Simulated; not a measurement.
# NiO2: tests of the settings

Aim, for NiO2: test the plane-wave cutoff.

Computed with an electronic-structure code (DFT r2SCAN, scalar-relativistic, plane waves, PAW, unless a step's input says otherwise).

1 further run of the same task is left out (set aside as unsound or not needed). Runs told in other sessions of the task aren't counted.

## Step 1: The structure to begin with

Symmetry: C2/m, No. 12, monoclinic system. The conventional cell has a = 4.875 Å, b = 2.814 Å, c = 4.802 Å, α = 90.00°, β = 109.55°, γ = 90.00°. Around Ni (site symmetry 2/m) lie 6 O at 1.92 to 1.95 Å. Around O (site symmetry m) lie 3 Ni at 1.92 to 1.95 Å.

Cell or atoms stand a little off a more symmetric structure (R-3m at a tolerance of 0.3 Å), so results at this geometry aren't those of that ideal crystal.

Coordinates:

```xyz
3
Lattice="2.4377 -1.4070 0.0000 2.4377 1.4070 0.0000 -1.6073 0.0000 4.5253" Properties=species:S:1:pos:R:3 pbc="T T T"
Ni    0.0000    0.0000    0.0000
O     3.2268    0.0000    1.0453
O     0.0413    0.0000    3.4800
```

The structure comes from the Crystallography Open Database; it is used as listed.

## Step 2: The base input

The input, input.yaml:

```yaml
crystal:
  lattice:
    - [2.4377, -1.40705, 0.0]
    - [2.4377, 1.40705, 0.0]
    - [-1.60732, 0.0, 4.52531]
  atoms:
    - { symbol: Ni, position: [0.0, 0.0, 0.0] }
    - { symbol: O, position: [0.738, 0.738, 0.231] }
    - { symbol: O, position: [0.262, 0.262, 0.769] }
basis:
  ecutwfc: 500
kpoints:
  mp_grid: { grid: [12, 12, 6] }
hamiltonian:
  xc: r2scan
scf:
  occupations: { method: gaussian, width: 0.02 }
output:
  forces: true
  stress: true
  eigenvalues: true
  populations: true
```

Its results, from an earlier run: -2326.5355 eV/atom at zero smearing, pressure -18.41 GPa, largest force 2.226 eV/Å, gap on the mesh 1.15 eV, in 9 SCF cycles and 10 s.

## Step 3: Plane-wave cutoff: 150 eV

Edit input.yaml of step 2 so:

```diff
@@ -10,3 +10,3 @@
 basis:
-  ecutwfc: 500
+  ecutwfc: 150
 kpoints:
@@ -21,2 +21 @@
   eigenvalues: true
-  populations: true
```

Started as:

```bash
$ dft run input.yaml --threads 1 --pin off --max-ram 2560MiB --backend cpu --events-out ev --progress --plain --runs-dir out
```

Standard output, cut to the lines that bear on the results:

```text
Warning: basis.ecutwfc = 150 eV is below the records' recommended 500 eV, and the density's cutoff is lower with it unless basis.ecutrho_ratio is high enough to keep the records' density cutoff: compare with a run at a higher cutoff
Warning: RAYON_NUM_THREADS=1 ignored (pool sized by the plan → 1); use --threads N
[...]
Pseudopotentials: kind: paw
Pseudopotential: Ni, paw, valence charge 18, recommended cutoff 500 eV (meta_gga), Ni.paw
Pseudopotential: O, paw, valence charge 6, recommended cutoff 500 eV (meta_gga), O.paw
Functional definition: r2SCAN
[...]
Crystal: 3 atoms, lattice volume = 31.043 Å³
Basis set: ecut = 150 eV, 129 PW (Γ), exchange–correlation on 48×48×80 points (64 copies of the dense FFT grid, shifted against one another)
Bands: 19, of which v1, the nominal top of the filled ones, is band 15 counted from 1 (14 counted from 0)
Symmetry: 4 space group operations
Space group: C2/m (ITA 12), of the structure as read, at distance tolerance 3.1e-5 Å
k-points: 242 of 864
[...]
SCF iter   1: F=—  HF=-6872.178846 eV  |F-HF|=—  |Δ(HF+E_count)|=         —  Δρ=6.71e-1  dr2=6.40e1  dr2_τ=2.84e0  ethr=1.77e-3  ⟨swp⟩=5.0  Hψ=19402  notcnv=0
[...]
SCF iter  11: F=-6844.707720 eV  HF=-6844.707720 eV  |F-HF|=1.02e-8  |Δ(HF+E_count)|=   8.03e-9  Δρ=7.37e-6  dr2=1.25e-8  dr2_τ=1.68e-10  ethr=3.33e-10  ⟨swp⟩=3.0  Hψ=11558  notcnv=0
[...]
SCF converged after 11 iterations
Free energy (F): -6844.707720 eV
[...]
E sigma→0 (E₀):  -6844.707224 eV
Entropy (-TS):   -0.000992 eV (-0.331 meV/atom)
Fermi energy:    6.785819 eV
[...]
--- Forces (eV/Å), atoms counted from 1 ---
  atom   1  Ni     0.00000000     0.00000000     0.00000000
  atom   2  O     -0.37814791    -0.00000000     6.27866678
  atom   3  O      0.37814791     0.00000000    -6.27866678
[...]
--- Stress (GPa, compression-positive) ---
      128.612370       0.000000      -9.667006
        0.000000     130.238647      -0.000000
       -9.667009      -0.000000      73.203589
  P = ⅓ Tr σ = 110.6849 GPa (1106.849 kbar)
--- Band table (eV; the first three rows and the last of 242) ---
  k-point 0: bands = ["-112.9780", "-67.6210", "-67.5179", "-67.5036", "-16.4201", "-15.1889", "0.9692", "1.7060", "1.7577", "3.1712", "3.3959", "6.8360", "7.1698", "7.2272", "7.2801", "7.3198", "7.4947", "14.1835", "19.2802"]
[...]
```

Wall time 2.9 s (1 thread of Intel Xeon 6975P-C (Granite Rapids), shared host); peak memory 0.39 GiB.

This run gives -2281.5691 eV/atom at zero smearing, pressure 110.68 GPa, largest force 6.290 eV/Å and no gap on the mesh. The log warns that the cutoff lies under the recommended one.

## Step 4: Plane-wave cutoff: 200 eV

Edit input.yaml of step 3 so:

```diff
@@ -10,3 +10,3 @@
 basis:
-  ecutwfc: 150
+  ecutwfc: 200
 kpoints:
```

Started as:

```bash
$ dft run input.yaml --threads 1 --pin off --max-ram 2560MiB --backend cpu --events-out ev --progress --plain --runs-dir out
```

Standard output, cut to the lines that bear on the results:

```text
Warning: basis.ecutwfc = 200 eV is below the records' recommended 500 eV, and the density's cutoff is lower with it unless basis.ecutrho_ratio is high enough to keep the records' density cutoff: compare with a run at a higher cutoff
Warning: RAYON_NUM_THREADS=1 ignored (pool sized by the plan → 1); use --threads N
[...]
Pseudopotentials: kind: paw
Pseudopotential: Ni, paw, valence charge 18, recommended cutoff 500 eV (meta_gga), Ni.paw
Pseudopotential: O, paw, valence charge 6, recommended cutoff 500 eV (meta_gga), O.paw
Functional definition: r2SCAN
[...]
Crystal: 3 atoms, lattice volume = 31.043 Å³
Basis set: ecut = 200 eV, 219 PW (Γ), exchange–correlation on 60×60×96 points (64 copies of the dense FFT grid, shifted against one another)
Bands: 19, of which v1, the nominal top of the filled ones, is band 15 counted from 1 (14 counted from 0)
Symmetry: 4 space group operations
Space group: C2/m (ITA 12), of the structure as read, at distance tolerance 3.1e-5 Å
k-points: 242 of 864
[...]
SCF iter   1: F=—  HF=-6955.297401 eV  |F-HF|=—  |Δ(HF+E_count)|=         —  Δρ=1.77e-1  dr2=3.23e0  dr2_τ=6.26e-1  ethr=1.77e-3  ⟨swp⟩=4.5  Hψ=18374  notcnv=0
[...]
SCF iter   9: F=-6953.381332 eV  HF=-6953.381332 eV  |F-HF|=6.35e-10  |Δ(HF+E_count)|=   5.85e-9  Δρ=4.65e-6  dr2=2.44e-9  dr2_τ=5.20e-10  ethr=3.33e-10  ⟨swp⟩=4.3  Hψ=15680  notcnv=0
[...]
SCF converged after 9 iterations
Free energy (F): -6953.381332 eV
[...]
E sigma→0 (E₀):  -6953.381332 eV
Fermi energy:    7.301776 eV
[...]
--- Forces (eV/Å), atoms counted from 1 ---
  atom   1  Ni     0.00000000     0.00000000     0.00000000
  atom   2  O      0.80236501    -0.00000000     0.93532792
  atom   3  O     -0.80236501     0.00000000    -0.93532792
[...]
--- Stress (GPa, compression-positive) ---
        8.341260      -0.000000       6.988734
       -0.000000      20.971657       0.000000
        6.988755       0.000000       8.624030
  P = ⅓ Tr σ = 12.6456 GPa (126.456 kbar)
--- Band table (eV; the first three rows and the last of 242) ---
  k-point 0: bands = ["-103.3813", "-61.6344", "-61.5867", "-61.4811", "-14.1323", "-12.4847", "0.5937", "1.4333", "1.4992", "3.6487", "3.7657", "5.2052", "5.7741", "5.8282", "6.0292", "8.7749", "9.0628", "14.6784", "18.9774"]
[...]
```

It took 3.2 s on 1 thread of Intel Xeon 6975P-C (Granite Rapids), shared host; peak memory 0.41 GiB.

Read-out: -2317.7938 eV/atom at zero smearing, pressure 12.65 GPa, largest force 1.232 eV/Å and a gap of 1.05 eV on the mesh. The log warns that the cutoff lies under the recommended one.

## Step 5: Plane-wave cutoff set to 250 eV

Edit input.yaml of step 4 so:

```diff
@@ -10,3 +10,3 @@
 basis:
-  ecutwfc: 200
+  ecutwfc: 250
 kpoints:
```

Started as:

```bash
$ dft run input.yaml --threads 1 --pin off --max-ram 2560MiB --backend cpu --events-out ev --progress --plain --runs-dir out
```

Standard output, cut to the lines that bear on the results:

```text
Warning: basis.ecutwfc = 250 eV is below the records' recommended 500 eV, and the density's cutoff is lower with it unless basis.ecutrho_ratio is high enough to keep the records' density cutoff: compare with a run at a higher cutoff
Warning: RAYON_NUM_THREADS=1 ignored (pool sized by the plan → 1); use --threads N
[...]
Pseudopotentials: kind: paw
Pseudopotential: Ni, paw, valence charge 18, recommended cutoff 500 eV (meta_gga), Ni.paw
Pseudopotential: O, paw, valence charge 6, recommended cutoff 500 eV (meta_gga), O.paw
Functional definition: r2SCAN
[...]
Crystal: 3 atoms, lattice volume = 31.043 Å³
Basis set: ecut = 250 eV, 275 PW (Γ), exchange–correlation on 60×60×100 points (64 copies of the dense FFT grid, shifted against one another)
Bands: 19, of which v1, the nominal top of the filled ones, is band 15 counted from 1 (14 counted from 0)
Symmetry: 4 space group operations
Space group: C2/m (ITA 12), of the structure as read, at distance tolerance 3.1e-5 Å
k-points: 242 of 864
[...]
SCF iter   1: F=—  HF=-6973.998207 eV  |F-HF|=—  |Δ(HF+E_count)|=         —  Δρ=6.43e-2  dr2=3.28e-1  dr2_τ=1.89e-1  ethr=1.77e-3  ⟨swp⟩=4.4  Hψ=18258  notcnv=0
[...]
SCF iter   9: F=-6973.923257 eV  HF=-6973.923257 eV  |F-HF|=5.71e-9  |Δ(HF+E_count)|=   1.99e-8  Δρ=6.73e-6  dr2=1.01e-8  dr2_τ=3.95e-10  ethr=3.33e-10  ⟨swp⟩=4.1  Hψ=14668  notcnv=0
[...]
SCF converged after 9 iterations
Free energy (F): -6973.923257 eV
[...]
E sigma→0 (E₀):  -6973.923257 eV
Fermi energy:    7.126859 eV
[...]
--- Forces (eV/Å), atoms counted from 1 ---
  atom   1  Ni     0.00000000     0.00000000     0.00000000
  atom   2  O      0.27821734     0.00000000    -2.82636448
  atom   3  O     -0.27821734    -0.00000000     2.82636448
[...]
--- Stress (GPa, compression-positive) ---
      -27.150497      -0.000000       2.653652
       -0.000000     -25.456016       0.000000
        2.653683       0.000000     -30.252500
  P = ⅓ Tr σ = -27.6197 GPa (-276.197 kbar)
--- Band table (eV; the first three rows and the last of 242) ---
  k-point 0: bands = ["-101.4820", "-60.2215", "-60.1972", "-60.0206", "-13.3621", "-11.5416", "1.1233", "2.0329", "2.1324", "4.4394", "4.5076", "5.7805", "6.0798", "6.1685", "6.5933", "8.7729", "8.9648", "14.8612", "18.7836"]
[...]
```

Run time: 3.4 s. Hardware: 1 thread of Intel Xeon 6975P-C (Granite Rapids), shared host; peak memory 0.43 GiB.

Read-out: -2324.6411 eV/atom at zero smearing, pressure -27.62 GPa, largest force 2.840 eV/Å and a gap of 1.06 eV on the mesh. The log warns that the cutoff lies under the recommended one.

## Step 6: Plane-wave cutoff set to 300 eV

Edit input.yaml of step 5 so:

```diff
@@ -10,3 +10,3 @@
 basis:
-  ecutwfc: 250
+  ecutwfc: 300
 kpoints:
```

Started as:

```bash
$ dft run input.yaml --threads 1 --pin off --max-ram 2560MiB --backend cpu --events-out ev --progress --plain --runs-dir out
```

Standard output, cut to the lines that bear on the results:

```text
Warning: basis.ecutwfc = 300 eV is below the records' recommended 500 eV, and the density's cutoff is lower with it unless basis.ecutrho_ratio is high enough to keep the records' density cutoff: compare with a run at a higher cutoff
Warning: RAYON_NUM_THREADS=1 ignored (pool sized by the plan → 1); use --threads N
[...]
Pseudopotentials: kind: paw
Pseudopotential: Ni, paw, valence charge 18, recommended cutoff 500 eV (meta_gga), Ni.paw
Pseudopotential: O, paw, valence charge 6, recommended cutoff 500 eV (meta_gga), O.paw
Functional definition: r2SCAN
[...]
Crystal: 3 atoms, lattice volume = 31.043 Å³
Basis set: ecut = 300 eV, 349 PW (Γ), exchange–correlation on 64×64×120 points (64 copies of the dense FFT grid, shifted against one another)
Bands: 19, of which v1, the nominal top of the filled ones, is band 15 counted from 1 (14 counted from 0)
Symmetry: 4 space group operations
Space group: C2/m (ITA 12), of the structure as read, at distance tolerance 3.1e-5 Å
k-points: 242 of 864
[...]
SCF iter   1: F=—  HF=-6978.369029 eV  |F-HF|=—  |Δ(HF+E_count)|=         —  Δρ=2.92e-2  dr2=1.08e-1  dr2_τ=1.24e-1  ethr=1.77e-3  ⟨swp⟩=4.8  Hψ=18879  notcnv=0
[...]
SCF iter   9: F=-6978.455016 eV  HF=-6978.455016 eV  |F-HF|=5.30e-9  |Δ(HF+E_count)|=   3.23e-7  Δρ=6.40e-6  dr2=1.10e-8  dr2_τ=6.51e-10  ethr=3.33e-10  ⟨swp⟩=5.0  Hψ=19212  notcnv=0
[...]
SCF converged after 9 iterations
Free energy (F): -6978.455016 eV
[...]
E sigma→0 (E₀):  -6978.455016 eV
Fermi energy:    7.248863 eV
[...]
--- Forces (eV/Å), atoms counted from 1 ---
  atom   1  Ni     0.00000000     0.00000000     0.00000000
  atom   2  O      0.22776762     0.00000000    -2.32973457
  atom   3  O     -0.22776762    -0.00000000     2.32973457
[...]
--- Stress (GPa, compression-positive) ---
      -19.033141      -0.000000       2.387890
       -0.000000     -18.035450       0.000000
        2.387931       0.000000     -23.621901
  P = ⅓ Tr σ = -20.2302 GPa (-202.302 kbar)
--- Band table (eV; the first three rows and the last of 242) ---
  k-point 0: bands = ["-100.9923", "-59.8707", "-59.8468", "-59.7408", "-13.1260", "-11.2158", "1.0610", "2.1848", "2.2527", "4.5922", "4.6559", "5.9529", "6.1311", "6.1990", "6.5248", "8.9413", "9.0719", "14.9358", "18.7165"]
[...]
```

It took 4.6 s on 1 thread of Intel Xeon 6975P-C (Granite Rapids), shared host; peak memory 0.44 GiB.

Read-out: -2326.1517 eV/atom at zero smearing, pressure -20.23 GPa, largest force 2.341 eV/Å and a gap of 1.09 eV on the mesh. The log warns that the cutoff lies under the recommended one.

## Step 7: Plane-wave cutoff set to 350 eV

Edit input.yaml of step 6 so:

```diff
@@ -10,3 +10,3 @@
 basis:
-  ecutwfc: 300
+  ecutwfc: 350
 kpoints:
```

Started as:

```bash
$ dft run input.yaml --threads 1 --pin off --max-ram 2560MiB --backend cpu --events-out ev --progress --plain --runs-dir out
```

Standard output:

```text
Warning: basis.ecutwfc = 350 eV is below the records' recommended 500 eV, and the density's cutoff is lower with it unless basis.ecutrho_ratio is high enough to keep the records' density cutoff: compare with a run at a higher cutoff
Warning: RAYON_NUM_THREADS=1 ignored (pool sized by the plan → 1); use --threads N
Engine: dft, x86_64-unknown-linux-gnu
Pseudopotentials: kind: paw
Pseudopotential: Ni, paw, valence charge 18, recommended cutoff 500 eV (meta_gga), Ni.paw
Pseudopotential: O, paw, valence charge 6, recommended cutoff 500 eV (meta_gga), O.paw
Functional definition: r2SCAN
  parameter k0 = 0.174
  parameter k1 = 0.065
  parameter a1 = 4.9479
  exchange = r2scan_x(k0 = k0, k1 = k1, a1 = a1)
  correlation = r2scan_c
Crystal: 3 atoms, lattice volume = 31.043 Å³
Basis set: ecut = 350 eV, 489 PW (Γ), exchange–correlation on 72×72×120 points (64 copies of the dense FFT grid, shifted against one another)
Bands: 19, of which v1, the nominal top of the filled ones, is band 15 counted from 1 (14 counted from 0)
Symmetry: 4 space group operations
Space group: C2/m (ITA 12), of the structure as read, at distance tolerance 3.1e-5 Å
k-points: 242 of 864
Non-local potential: Ni, projectors of the file, l = 0: 3, l = 1: 2, l = 2: 3, l = 3: 1
Non-local potential: O, projectors of the file, l = 0: 2, l = 1: 2, l = 2: 1
PAW form: soft (Blöchl's): semilocal exchange-correlation on the pseudo side does not see the compensation charge
PAW frozen core: Ni, regenerated for the run's functional (the file was generated under x = pbe(κ = 0.804, μ = 0.2195149727645171), c = pbe(β = 0.06672455060314922))
PAW frozen core: O, regenerated for the run's functional (the file was generated under x = pbe(κ = 0.804, μ = 0.2195149727645171), c = pbe(β = 0.06672455060314922))
PAW one-centre angular grid: Ni, 590 points (default); XC on 160 Gauss nodes
PAW one-centre angular grid: O, 302 points (default); XC on 160 Gauss nodes
Initial density: superposition of atomic densities (neutral atoms: chi_scale 0, normalization atom), corrected by the library's trained network
Initial wavefunctions: pseudopotential atomic-orbital guess
Functional: x = r2scan, c = r2scan; τ floored in thin density (d = 2e-4 eV/Å³)
SCF iter   1: F=—  HF=-6979.325428 eV  |F-HF|=—  |Δ(HF+E_count)|=         —  Δρ=2.60e-2  dr2=1.61e-1  dr2_τ=1.17e-1  ethr=1.77e-3  ⟨swp⟩=5.0  Hψ=19252  notcnv=0
preconditioner: auto → none  [insulator: Δε(μ)=1.154 eV  Ē_g=13.026 eV  σ=0.020 eV  W_gap=1.00  n_scr=8 (ndim 8)  ℏωp=31.3 eV  f_vac=0.144  D(μ)=0.00/eV (n_scr^D=0)  ε∞_Penn≈6.8]
SCF iter   2: F=—  HF=-6979.591474 eV  |F-HF|=—  |Δ(HF+E_count)|=   2.66e-1  Δρ=8.91e-2  dr2=1.87e0  dr2_τ=4.60e-2  ethr=5.37e-4  ⟨swp⟩=2.9  Hψ=10105  notcnv=0  recentre
SCF iter   3: F=—  HF=-6979.409502 eV  |F-HF|=—  |Δ(HF+E_count)|=   1.82e-1  Δρ=1.65e-2  dr2=5.75e-2  dr2_τ=2.14e-3  ethr=5.37e-4  ⟨swp⟩=2.8  Hψ=8555  notcnv=0
SCF iter   4: F=—  HF=-6979.407786 eV  |F-HF|=—  |Δ(HF+E_count)|=   1.72e-3  Δρ=8.02e-3  dr2=6.27e-3  dr2_τ=1.42e-3  ethr=1.92e-4  ⟨swp⟩=2.0  Hψ=7038  notcnv=0
SCF iter   5: F=—  HF=-6979.409232 eV  |F-HF|=—  |Δ(HF+E_count)|=   1.45e-3  Δρ=3.10e-3  dr2=2.99e-3  dr2_τ=1.18e-4  ethr=2.09e-5  ⟨swp⟩=3.0  Hψ=7717  notcnv=0
SCF iter   6: F=—  HF=-6979.408902 eV  |F-HF|=—  |Δ(HF+E_count)|=   3.30e-4  Δρ=1.30e-3  dr2=4.81e-4  dr2_τ=1.70e-5  ethr=9.95e-6  ⟨swp⟩=2.2  Hψ=7549  notcnv=0
SCF iter   7: F=—  HF=-6979.408864 eV  |F-HF|=—  |Δ(HF+E_count)|=   3.78e-5  Δρ=4.62e-4  dr2=6.10e-5  dr2_τ=9.80e-7  ethr=1.60e-6  ⟨swp⟩=1.0  Hψ=4598  notcnv=0
SCF iter   8: F=—  HF=-6979.408860 eV  |F-HF|=—  |Δ(HF+E_count)|=   4.62e-6  Δρ=1.20e-4  dr2=4.61e-6  dr2_τ=7.20e-8  ethr=2.03e-7  ⟨swp⟩=1.0  Hψ=4602  notcnv=0
SCF iter   9: F=-6979.408859 eV  HF=-6979.408860 eV  |F-HF|=5.99e-8  |Δ(HF+E_count)|=   3.33e-7  Δρ=1.81e-5  dr2=8.52e-8  dr2_τ=2.41e-9  ethr=3.33e-10  ⟨swp⟩=3.8  Hψ=19493  notcnv=0
SCF 1 converged in 9 iterations: F = -6979.408859 eV  dr2 = 8.52e-8
SCF converged after 9 iterations
Free energy (F): -6979.408859 eV
Harris-Foulkes:  -6979.408860 eV  (|F-HF|=5.99e-8)
Internal energy: -6979.408859 eV  (E = F + TS)
E sigma→0 (E₀):  -6979.408859 eV
Fermi energy:    7.299240 eV
--- Per-component energies (eV) ---
  E_band       = -534.434873
  E_kinetic    = 622.100185
  E_local      = -5703.365250  (includes V_loc(G=0)·N_el)
  E_nonlocal   = 723.671774
  E_hartree    = 2369.130316
  E_xc         = -223.321664
  E_vxc        = -324.897491  (∫ρ·V_xc dr)
  E_paw        = -1951.696527  (= ΣΔE_a)
  E_vpaw       = -612.225803  (= ΣTr[D̂ρ^β])
  E_aug_tail   = 0.004255  (compensation charges beyond the density's cutoff)
  E_vtau       = 22.005912  (kinetic-family band-sum trace: ∫τ·v_τ [+ j·A + Jᵃ·Aᵃ] dr)
  E_ewald      = -2815.567998
  E_core_change = -0.363950  (= ΣΔE_core)
  E_smearing   = -0.000000  (= −TS)
  E_closure    = 0.000000  (closes the sum)
  Σ components = -6979.408859   (vs F -6979.408859, Δ=0.00e0)
--- Forces (eV/Å), atoms counted from 1 ---
  atom   1  Ni     0.00000000     0.00000000     0.00000000
  atom   2  O      0.23389961     0.00000000    -2.22554318
  atom   3  O     -0.23389961    -0.00000000     2.22554318
  max |Σ_I F_I| component: 0.00e0 eV/Å
--- Stress (GPa, compression-positive) ---
      -17.346483      -0.000000       2.435914
       -0.000000     -16.089928       0.000000
        2.435927       0.000000     -22.236372
  P = ⅓ Tr σ = -18.5576 GPa (-185.576 kbar)
--- Band table (eV; the first three rows and the last of 242) ---
  k-point 0: bands = ["-100.8925", "-59.8020", "-59.7790", "-59.6688", "-13.0445", "-11.1117", "1.0696", "2.1753", "2.2476", "4.6184", "4.6824", "5.9868", "6.1194", "6.1929", "6.5467", "8.9808", "9.1132", "14.9723", "18.7051"]
  k-point 1: bands = ["-100.8924", "-59.8018", "-59.7789", "-59.6687", "-12.9942", "-11.1892", "1.2676", "2.1885", "2.2523", "4.6204", "4.6846", "5.7635", "6.0961", "6.1773", "6.4678", "8.9921", "9.1350", "15.3269", "18.6272"]
  k-point 2: bands = ["-100.8924", "-59.8017", "-59.7789", "-59.6686", "-12.8796", "-11.3573", "1.7319", "2.2037", "2.2635", "4.6239", "4.6884", "5.1821", "6.0432", "6.1384", "6.3885", "9.0148", "9.1694", "16.1659", "18.3032"]
  k-point 241: bands = ["-100.8885", "-59.8220", "-59.8123", "-59.6624", "-11.4082", "-11.2663", "0.9511", "2.5414", "2.6366", "2.8365", "4.8278", "5.0078", "5.0119", "5.1015", "5.7500", "8.3924", "8.9768", "20.1192", "20.5763"]
```

Wall time 5.6 s (1 thread of Intel Xeon 6975P-C (Granite Rapids), shared host); peak memory 0.44 GiB.

This run gives -2326.4696 eV/atom at zero smearing, pressure -18.56 GPa, largest force 2.238 eV/Å and a gap of 1.15 eV on the mesh. The log warns that the cutoff lies under the recommended one.

(Part 1 of 2 ends here.)
